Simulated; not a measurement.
# Mer-VF3(H2O)3 (F3H6O3V) (triplet): one molecule under many settings

Aim: run mer-VF3(H2O)3 (F3H6O3V) (triplet) under a spread of inputs, and see what each costs and gives.

The runs use an electronic-structure code, Gaussian basis; the settings change from run to run.

## (1) The molecule

The structure was relaxed beforehand with r2SCAN-D4/def2-SVP.

13 atoms, charge 0, spin multiplicity 3.

Atoms are counted from 1 here; the program's logs count them from 0.

Bond lengths: V1–F2 1.822 Å, V1–F3 1.869 Å, V1–F4 1.796 Å, V1–O5 2.203 Å, V1–O8 2.125 Å, V1–O11 2.144 Å, O5–H6 0.967 Å, O5–H7 0.971 Å, O8–H9 0.972 Å, O8–H10 0.977 Å, O11–H12 0.973 Å, O11–H13 0.982 Å. Angles: F2–V1–F3 153.9°, F2–V1–F4 103.2°, F2–V1–O5 79.3°, F2–V1–O8 81.8°, F2–V1–O11 98.9°, F3–V1–F4 102.3°, F3–V1–O5 75.5°, F3–V1–O8 104.8°, F3–V1–O11 77.4°, F4–V1–O5 176.2°, F4–V1–O8 87.3°, F4–V1–O11 86.3°, O5–V1–O8 90.2°, O5–V1–O11 96.1°, O8–V1–O11 173.6°, V1–O5–H6 111.3°, V1–O5–H7 99.6°, H6–O5–H7 108.2° and more.

Geometry (Å):

```tsv
atom	x (Å)	y (Å)	z (Å)
V1	0.2982	0.0641	0.0079
F2	-0.0559	0.4814	1.7462
F3	-0.1638	-0.5293	-1.7033
F4	2.0932	0.0546	-0.0543
O5	-1.9025	0.1598	-0.0350
H6	-2.2893	-0.3131	0.7150
H7	-2.0715	-0.3571	-0.8399
O8	0.4027	2.1795	-0.1610
H9	1.3652	2.3066	-0.2156
H10	0.1936	2.3103	0.7848
O11	0.4305	-2.0675	0.1995
H12	1.3895	-2.1643	0.3287
H13	0.3102	-2.1251	-0.7731
```

## (2) B3LYP/def2-TZVP

Input file in.yaml:

```yaml
crystal:
  periodic: [false, false, false]
  atoms:
    - {symbol: V, position_ang: [0.298249, 0.064137, 0.007910]}
    - {symbol: F, position_ang: [-0.055944, 0.481359, 1.746202]}
    - {symbol: F, position_ang: [-0.163752, -0.529288, -1.703319]}
    - {symbol: F, position_ang: [2.093182, 0.054616, -0.054272]}
    - {symbol: O, position_ang: [-1.902526, 0.159832, -0.035018]}
    - {symbol: H, position_ang: [-2.289291, -0.313077, 0.715004]}
    - {symbol: H, position_ang: [-2.071537, -0.357133, -0.839896]}
    - {symbol: O, position_ang: [0.402722, 2.179519, -0.161006]}
    - {symbol: H, position_ang: [1.365151, 2.306575, -0.215604]}
    - {symbol: H, position_ang: [0.193587, 2.310339, 0.784834]}
    - {symbol: O, position_ang: [0.430496, -2.067453, 0.199481]}
    - {symbol: H, position_ang: [1.389498, -2.164304, 0.328747]}
    - {symbol: H, position_ang: [0.310155, -2.125103, -0.773065]}
basis:
  gaussian: {orbitals: def2-TZVP}
magnetization: {spin_polarized: true, initial_magnetization: 2}
hamiltonian: {xc: {name: B3LYP}}
scf: {omitted_lower_state_checks: [starts]}
```

Run with:

```console
$ dft run in.yaml --threads 4 --pin off --events-out ev --progress --plain --max-ram 8704MiB
```

Output:

```text
Functional definition: B3LYP
  name "B3LYP"
  cite "Stephens, Devlin, Chabalowski & Frisch, J. Phys. Chem. 98, 11623 (1994) doi:10.1021/j100096a001"
  cite "Becke, Phys. Rev. A 38, 3098 (1988) doi:10.1103/PhysRevA.38.3098"
  cite "Lee, Yang & Parr, Phys. Rev. B 37, 785 (1988) doi:10.1103/PhysRevB.37.785"
  cite "Vosko, Wilk & Nusair, Can. J. Phys. 58, 1200 (1980) doi:10.1139/p80-159"
  parameter a0 = 0.2
  parameter ax = 0.72
  parameter ac = 0.81
  exchange = (1 - a0 - ax)*slater_x + ax*b88_x + a0*exact_x
  correlation = (1 - ac)*vwn_rpa_c + ac*lyp_c
these checks for a lower state are left out or cut short: starts
1662 factors; their error is unknown
mean field evaluation 1: about -40076.5621 eV, gradient 7.1e1 eV
mean field evaluation 2: about -40045.0844 eV, gradient 1.3e2 eV
mean field evaluation 4: about -40091.0467 eV, gradient 5.6e0 eV
mean field evaluation 8: about -40091.1343 eV, gradient 3.6e-1 eV
mean field evaluation 16: about -40091.2183 eV, gradient 1.1e-2 eV
mean field evaluation 32: about -40091.2183 eV, gradient 1.1e-4 eV
mean field -40091.21827312 eV, -1473.3250967333 hartree, gradient 2.4e-5 eV, S^2 2.005590; 0 other end points of the search recorded, 0 dependent functions left out
reference -40091.21854842 eV, -1473.3251068504 hartree; 41, 39 occupied and 226, 228 virtual orbitals, 1662 factors
Total energy: -40091.21854842 eV, -1473.3251068504 hartree
Checks for a lower state left out: starts
```

Run time: 26 s. Hardware: 4 threads of Arm Neoverse V1, shared host; peak memory 1.2 GiB.

⟨S²⟩ 2.006.

## (3) revPBE/def2-TZVP

Options: charge -1, multiplicity 2, a grid of angular degree 23, D3(BJ) with three-body dispersion.

Changes to in.yaml since step 2:

```diff
@@ -17,5 +17,5 @@
 basis:
-  gaussian: {orbitals: def2-TZVP}
-magnetization: {spin_polarized: true, initial_magnetization: 2}
-hamiltonian: {xc: {name: B3LYP}}
-scf: {omitted_lower_state_checks: [starts]}
+  gaussian: {orbitals: def2-TZVP, final_grid: {core_spheres: 8, valence_spheres: 7, degree: 23}}
+total_charge: -1
+magnetization: {spin_polarized: true, initial_magnetization: 1}
+hamiltonian: {xc: {name: revPBE}, dispersion: d3bjatm}
```

Same command.

Output:

```text
Functional definition: revPBE
  name "revPBE"
  cite "Zhang & Yang, Phys. Rev. Lett. 80, 890 (1998) doi:10.1103/PhysRevLett.80.890"
  cite "Perdew, Burke & Ernzerhof, Phys. Rev. Lett. 77, 3865 (1996) doi:10.1103/PhysRevLett.77.3865"
  parameter kappa = 1.245
  parameter beta = 0.06672455060314922
  exchange = pbe_x(kappa = kappa, mu = beta*pi^2/3)
  correlation = pbe_c(beta = beta)
1619 factors; their error is unknown
mean field evaluation 1: about -40067.9160 eV, gradient 6.2e1 eV
mean field evaluation 2: about -39973.6078 eV, gradient 1.5e2 eV
mean field evaluation 4: about -40076.7424 eV, gradient 3.2e1 eV
mean field evaluation 8: about -40076.7336 eV, gradient 3.2e1 eV
mean field evaluation 16: about -40081.7381 eV, gradient 3.2e-1 eV
mean field evaluation 32: about -40075.7332 eV, gradient 2.9e1 eV
mean field evaluation 64: about -40081.5567 eV, gradient 9.8e-1 eV
mean field evaluation 96: about -40081.1259 eV, gradient 1.1e0 eV
mean field -40081.74069881 eV, -1472.9768023017 hartree, gradient 1.4e-5 eV, S^2 1.642855; 10 other end points of the search recorded, 0 dependent functions left out
reference -40081.74078688 eV, -1472.9768055382 hartree; 41, 40 occupied and 226, 227 virtual orbitals, 1619 factors
Total energy: -40082.36760654 eV, -1472.9998407358 hartree
```

Run time: 37 s. Hardware: 4 threads of Arm Neoverse V1, shared host; peak memory 0.95 GiB.

⟨S²⟩ 1.643. The spin excess of 0.89 shows a contaminated determinant.

## (4) B97M-V/def2-SVP

This run has charge +1, multiplicity 2.

Changes to in.yaml since step 3:

```diff
@@ -17,5 +17,5 @@
 basis:
-  gaussian: {orbitals: def2-TZVP, final_grid: {core_spheres: 8, valence_spheres: 7, degree: 23}}
-total_charge: -1
+  gaussian: {orbitals: def2-SVP}
+total_charge: 1
 magnetization: {spin_polarized: true, initial_magnetization: 1}
-hamiltonian: {xc: {name: revPBE}, dispersion: d3bjatm}
+hamiltonian: {xc: {name: B97M-V}}
```

Launched as before.

Output:

```text
Functional definition: B97M-V
  name "B97M-V"
  cite "Mardirossian & Head-Gordon, J. Chem. Phys. 142, 074111 (2015) doi:10.1063/1.4907719"
  cite "Becke, J. Chem. Phys. 107, 8554 (1997) doi:10.1063/1.475007"
  cite "Vydrov & Van Voorhis, J. Chem. Phys. 133, 244103 (2010) doi:10.1063/1.3521275"
  # Of w^i u^j: cxij and so on, Table III.
  parameter cx00 = 1.000
  parameter cx01 = 1.308
  parameter cx02 = 1.901
  parameter cx10 = 0.416
  parameter cx11 = 3.070
  parameter css00 = 1.000
  parameter css02 = -1.855
  parameter css10 = -5.668
  parameter css32 = -20.497
  parameter css42 = -20.364
  parameter cos00 = 1.000
  parameter cos01 = 1.573
  parameter cos03 = -6.298
  parameter cos10 = 2.535
  parameter cos32 = -6.427
  parameter b = 6.0
  parameter c = 0.01
  gx(w, u) = cx00 + cx01*u + cx02*u^2 + (cx10 + cx11*u)*w
  gss(w, u) = css00 + css02*u^2 + css10*w + (css32*w^3 + css42*w^4)*u^2
  gos(w, u) = cos00 + cos01*u + cos03*u^3 + cos10*w + cos32*w^3*u^2
  exchange = spin_sum(e_x_unif_s*gx(b97_w, b97_u_x))
  correlation = spin_sum(e_c_pw_mod_same_spin*gss(b97_w, b97_u_same))
      + integral(e_c_pw_mod_opposite_spin*gos(b97_w_opposite, b97_u_opposite)) + vv10(b, c)
1603 factors; their error is unknown
mean field evaluation 1: about -40024.1436 eV, gradient 8.6e1 eV
mean field evaluation 2: about -39505.8978 eV, gradient 3.3e2 eV
mean field evaluation 4: about -39984.8079 eV, gradient 1.5e2 eV
mean field evaluation 8: about -40049.6517 eV, gradient 3.3e0 eV
mean field evaluation 16: about -40049.6270 eV, gradient 2.2e-2 eV
mean field evaluation 32: about -40049.6270 eV, gradient 2.0e-4 eV
mean field evaluation 64: about -40049.6191 eV, gradient 2.8e-1 eV
mean field -40049.62703648 eV, -1471.7966469783 hartree, gradient 8.6e-6 eV, S^2 0.767014; 6 other end points of the search recorded, 0 dependent functions left out
reference -40049.62718164 eV, -1471.7966523130 hartree; 40, 39 occupied and 105, 106 virtual orbitals, 1603 factors
Total energy: -40049.62718164 eV, -1471.7966523130 hartree
```

Run time: 81 s. Hardware: 4 threads of Arm Neoverse V1, shared host; peak memory 0.76 GiB.

⟨S²⟩ 0.767.

## (5) The runs in one table

```tsv
level	charge	multiplicity	geometry	functions	energy (eV)	time
B3LYP/def2-TZVP	0	3	relaxed	267	-40091.219	26 s
revPBE/def2-TZVP	-1	2	relaxed	267	-40082.368	37 s
B97M-V/def2-SVP	1	2	relaxed	145	-40049.627	81 s
```

## (6) Results

| quantity | value |
| --- | --- |
| runs | 3 |
| quickest | B3LYP/def2-TZVP, 26 s |
| slowest | B97M-V/def2-SVP, 81 s |

**Reading.** The runs differ in state or geometry as well as level, so their energies can't be set against each other. Run time spans a factor of 3, from B3LYP/def2-TZVP to B97M-V/def2-SVP. The jobs differ in tasks and options as well as level.
